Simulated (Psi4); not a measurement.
# CSeO (SMILES O=C=[Se]): a chain of runs

Aim: a structure relaxation (r2SCAN-3c/def2-mTZVPP), then vibrational wavenumbers, then a single-point energy (CCSD(T)/cc-pVTZ) of CSeO. 

Program for the calculation: Psi4 1.11.

**What was measured.**

NIST CCCBDB quotes, for the gas: dipole moment 0.75 D.

The results are compared with them further down.

## Step 1: The structure to begin with

The species is CSeO (3 atoms), meant as a singlet with charge 0. As SMILES, `O=C=[Se]`. The shape is that of a PBE0-D4/def2-TZVP optimisation. The run starts from this shape.

Bond lengths: O1–C2 1.149 Å, C2–Se3 1.707 Å. Angles: O1–C2–Se3 180.0°.

## Step 2: A geometry optimisation at r2SCAN-3c/def2-mTZVPP (density fitting) (run 1)

File input.inp:

```
memory 1600 MB

molecule {
  O     -0.819960     0.994920    -0.346520
  C     -0.114120     0.138480    -0.048230
  Se     0.934090    -1.133390     0.394750
  symmetry c1
}

set {
  geom_maxiter 60
}

result, w = optimize('r2scan-3c', return_wfn=True)
```

On the command line:

```bash
$ psi4 input.inp input.out -n 1
```

input.out:

```text
[...]
  Running in c1 symmetry.
[...]
  Nuclear repulsion =  135.757233553286994
[...]
  Multiplicity = 1
[...]
  Nalpha       = 24
  Nbeta        = 24
[...]
    Number of basis functions: 79
[...]
   @DF-RKS iter   1: -2514.12166136196674   -1.82453e+00   2.66333e-02 ADIIS/DIIS
[...]
   @DF-RKS iter   8: -2514.86846962473237   -2.72848e-12   2.87427e-09 DIIS
[...]
    Orbital Energies [Eh]
    ---------------------
    Doubly Occupied:
       1A   -453.295550     2A    -57.901704     3A    -51.922259
       4A    -51.919655     5A    -51.919655     6A    -19.044461
       7A    -10.196174     8A     -7.782333     9A     -5.707584
      10A     -5.696202    11A     -5.696202    12A     -2.045084
      13A     -2.040500    14A     -2.040500    15A     -2.031778
      16A     -2.031776    17A     -1.110783    18A     -0.750518
      19A     -0.522324    20A     -0.444522    21A     -0.444522
      22A     -0.436380    23A     -0.266542    24A     -0.266542
[...]
  @DF-RKS Final Energy: -2514.86846962473237
   => Energetics <=
    Nuclear Repulsion Energy =            135.4341740829641481
    One-Electron Energy =               -3766.8233539716211453
    Two-Electron Energy =                1217.5825044938892461
    DFT Exchange-Correlation Energy =    -101.0622740429719215
    Empirical Dispersion Energy =           0.0004798130073284
    VV10 Nonlocal Energy =                  0.0000000000000000
    Total Energy =                      -2514.8684696247323700
[...]
 Multipole Moments:
 ------------------------------------------------------------------------------------
     Multipole            Electronic (a.u.)      Nuclear  (a.u.)        Total (a.u.)
 ------------------------------------------------------------------------------------
 L = 1.  Multiply by 2.5417464519 to convert [e a0] to [Debye]
 Dipole X            :         -0.0000032            0.0000032           -0.0000001
 Dipole Y            :          0.0000006           -0.0000006            0.0000000
 Dipole Z            :         -7.2467071            6.9283942           -0.3183129
 Magnitude           :                                                    0.3183129
[...]
  -Total Gradient:
     Atom            X                  Y                   Z
    ------   -----------------  -----------------  -----------------
       1       -0.000000039118     0.000000006847    -0.000248937509
       2        0.000000064885    -0.000000011358    -0.000117816777
       3       -0.000000026341     0.000000004612    -0.000078250647
[...]
    Final optimized geometry and variables:
    Molecular point group: c1
    Full point group: C_inf_v
    Geometry (in Angstrom), charge = 0, multiplicity = 1:
    O            0.000000797963    -0.000000139674     2.250426821586
    C            0.000000797963    -0.000000139674     1.091965995786
    SE          -0.000000279528     0.000000048928    -0.614378300161
    Psi4 run time: 0:00:27.84
[...]
```

Standard output:

```text
Optimizer: Optimization complete!
```

It took 30 s on 1 thread of Intel Xeon Platinum 8259CL at 2.50GHz (Skylake/Cascade Lake), shared host; peak memory 0.56 GiB.

The path in brief:

| step | energy from the first frame kept (eV) | largest force (eV/Å) |
| --- | --- | --- |
| 0 | 0.0000 | 0.9949 |
| 1 | -0.0048 | 0.2141 |
| 2 | -0.0050 | 0.0128 |

After the run. Bond lengths: O1–C2 1.158 Å, C2–Se3 1.706 Å. Angles: O1–C2–Se3 180.0°.

## Step 3: The harmonic vibrations at r2SCAN-3c/def2-mTZVPP (density fitting) (run 2)

File job.dat:

```
memory 1.6 GB

molecule m {
  0 1
  O      0.000000     0.000000    -1.341089
  C      0.000000     0.000000    -0.182628
  Se     0.000000     0.000000     1.523716
  units angstrom
  symmetry c1
}

set {
  t 400.0
  rotational_symmetry_number 1
}

E, wfn = frequencies('r2scan-3c', return_wfn=True)
print_variables()
```

On the command line:

```bash
$ psi4 job.dat job.out -n 1
```

job.out, cut to the lines that bear on the results:

```text
[...]
  Running in c1 symmetry.
[...]
  Nuclear repulsion =  135.434183893765407
[...]
  Multiplicity = 1
[...]
  Nalpha       = 24
  Nbeta        = 24
[...]
    Number of basis functions: 79
[...]
   @DF-RKS iter   1: -2514.12363547357882   -1.83894e+00   2.66163e-02 ADIIS/DIIS
[...]
   @DF-RKS iter  11: -2514.86846863063010   -1.09139e-11   9.23986e-09 DIIS
[...]
  @DF-RKS Final Energy: -2514.86846863063010
   => Energetics <=
    Nuclear Repulsion Energy =            135.4529734961450913
    One-Electron Energy =               -3766.8606339819411915
    Two-Electron Energy =                1217.6007564032579467
    DFT Exchange-Correlation Energy =    -101.0620448528159869
    Empirical Dispersion Energy =           0.0004803047239314
    VV10 Nonlocal Energy =                  0.0000000000000000
    Total Energy =                      -2514.8684686306301046
[...]
 Multipole Moments:
 ------------------------------------------------------------------------------------
     Multipole            Electronic (a.u.)      Nuclear  (a.u.)        Total (a.u.)
 ------------------------------------------------------------------------------------
[...]
  -Total Gradient:
     Atom            X                  Y                   Z
    ------   -----------------  -----------------  -----------------
       1       -0.000000000000    -0.000000000000    -0.001089370162
       2        0.000000000000     0.000000000000     0.001967324731
       3        0.000000000001     0.000000000001    -0.000443825167
[...]
  ==> Harmonic Vibrational Analysis <==
[...]
  Freq [cm^-1]                 473.8862            473.8863            672.9039
[...]
  IR activ [km/mol]             0.2169              0.2169              4.3143
[...]
  Freq [cm^-1]                2084.4131
[...]
  IR activ [km/mol]            654.5507
[...]
  Total E_0, Enthalpy at 0 [K]                                                        -2514.86002881 [Eh]
[...]
  Total H, Enthalpy at  400.00 [K]                                                    -2514.85433101 [Eh]
[...]
  Total G, Gibbs energy at  400.00 [K]                                                -2514.89355372 [Eh]
[...]
```

The script printed:

```text
Warning: used thermodynamics relations inappropriate for low-frequency modes: ['473.8862' '473.8863']
```

It took 99 s on 1 thread of Intel Xeon Platinum 8259CL at 2.50GHz (Skylake/Cascade Lake), shared host; peak memory 0.61 GiB.

## Step 4: A single-point energy at CCSD(T)/cc-pVTZ (run 3)

File input.in:

```
memory 1600 mb

molecule m {
  O     -0.824669     1.000627    -0.348508
  C     -0.113145     0.137290    -0.047816
  Se     0.934886    -1.134354     0.395086
  units angstrom
}

set globals {
  basis       cc-pVTZ
  scf_type    pk
  freeze_core true
}

e_tot, wfn = energy("ccsd(t)", return_wfn=True)
```

On the command line:

```bash
$ psi4 -n 1 input.in input.out
```

input.out:

```text
[...]
  Running in c1 symmetry.
[...]
  Nuclear repulsion =  135.434172252533784
[...]
  Multiplicity = 1
[...]
  Nalpha       = 24
  Nbeta        = 24
[...]
    Number of basis functions: 103
[...]
   @RHF iter   1: -2512.16572220000580   -2.93923e+00   1.41853e-02 ADIIS/DIIS
[...]
   @RHF iter  12: -2512.66982666234844   -7.27596e-12   2.88092e-09 DIIS
[...]
    Orbital Energies [Eh]
    ---------------------
    Doubly Occupied:
       1A   -460.855698     2A    -60.658650     3A    -54.259507
       4A    -54.258330     5A    -54.258330     6A    -20.668357
       7A    -11.442081     8A     -8.925399     9A     -6.660740
      10A     -6.653555    11A     -6.653555    12A     -2.651988
      13A     -2.646393    14A     -2.646393    15A     -2.638090
      16A     -2.638090    17A     -1.511793    18A     -1.026918
      19A     -0.784226    20A     -0.657969    21A     -0.657969
      22A     -0.612057    23A     -0.387850    24A     -0.387850
[...]
  @RHF Final Energy: -2512.66982666234844
   => Energetics <=
    Nuclear Repulsion Energy =            135.4341722525337843
    One-Electron Energy =               -3767.1244232302533419
    Two-Electron Energy =                1119.0204243153712014
    Total Energy =                      -2512.6698266623484415
[...]
 Multipole Moments:
 ------------------------------------------------------------------------------------
     Multipole            Electronic (a.u.)      Nuclear  (a.u.)        Total (a.u.)
 ------------------------------------------------------------------------------------
 L = 1.  Multiply by 2.5417464519 to convert [e a0] to [Debye]
 Dipole X            :         -0.0000032            0.0000034            0.0000001
 Dipole Y            :         -0.0000023            0.0000024            0.0000001
 Dipole Z            :         -7.1630594            6.9283942           -0.2346652
 Magnitude           :                                                    0.2346652
[...]
      * MP2 total energy                      = -2513.263006613924063
[...]
      * CCSD total energy                     = -2513.258954534012901
[...]
      * CCSD(T) total energy                  = -2513.291637208275915
[...]
```

Run time: 2.3 min. Hardware: 1 thread of Intel Xeon Platinum 8259CL at 2.50GHz (Skylake/Cascade Lake), shared host; peak memory 1.2 GiB.

## Step 5: What came out

| quantity | value |
| --- | --- |
| run 1, r2SCAN-3c/def2-mTZVPP: total energy at the end | -2514.86847 Eh |
| run 1, r2SCAN-3c/def2-mTZVPP: dipole moment | 0.81 D |
| run 1, r2SCAN-3c/def2-mTZVPP: HOMO energy | -7.25 eV |
| run 1, r2SCAN-3c/def2-mTZVPP: LUMO energy | -1.83 eV |
| run 1, r2SCAN-3c/def2-mTZVPP: HOMO–LUMO gap | 5.42 eV |
| run 2, r2SCAN-3c/def2-mTZVPP: lowest harmonic wavenumber | 474 cm⁻¹ |
| run 2, r2SCAN-3c/def2-mTZVPP: highest harmonic wavenumber | 2084 cm⁻¹ |
| run 2, r2SCAN-3c/def2-mTZVPP: zero-point energy | 22.2 kJ/mol |
| run 2, r2SCAN-3c/def2-mTZVPP: ideal-gas entropy at 400 K (symmetry number 1 as used) | 61.5 cal/(mol K) |
| run 3, CCSD(T)/cc-pVTZ: total energy | -2513.29164 Eh |
| run 3, CCSD(T)/cc-pVTZ: HOMO energy (Hartree–Fock orbitals) | -10.55 eV |
| run 3, CCSD(T)/cc-pVTZ: LUMO energy (Hartree–Fock orbitals) | 2.74 eV |
| run 3, CCSD(T)/cc-pVTZ: HOMO–LUMO gap (Hartree–Fock orbitals) | 13.29 eV |
| run 3, CCSD(T)/cc-pVTZ: correlation energy (11 core orbitals frozen) | -621.8 mEh |
| run 3, CCSD(T)/cc-pVTZ: (T) correction | -32.68 mEh |
| run 3, CCSD(T)/cc-pVTZ: T1 diagnostic | 0.016 |

In words: The optimisation (run 1, r2SCAN-3c/def2-mTZVPP) took 3 steps and changed the energy by -0.005 eV. At r2SCAN-3c/def2-mTZVPP: The measured dipole moment is 0.75 D (NIST CCCBDB); the computed value is 0.06 D (8 %) too high. All 4 modes (run 2, r2SCAN-3c/def2-mTZVPP) are real, so the shape is a minimum at this level. The triples (run 3, CCSD(T)/cc-pVTZ) make up 5.3 % of the correlation energy.
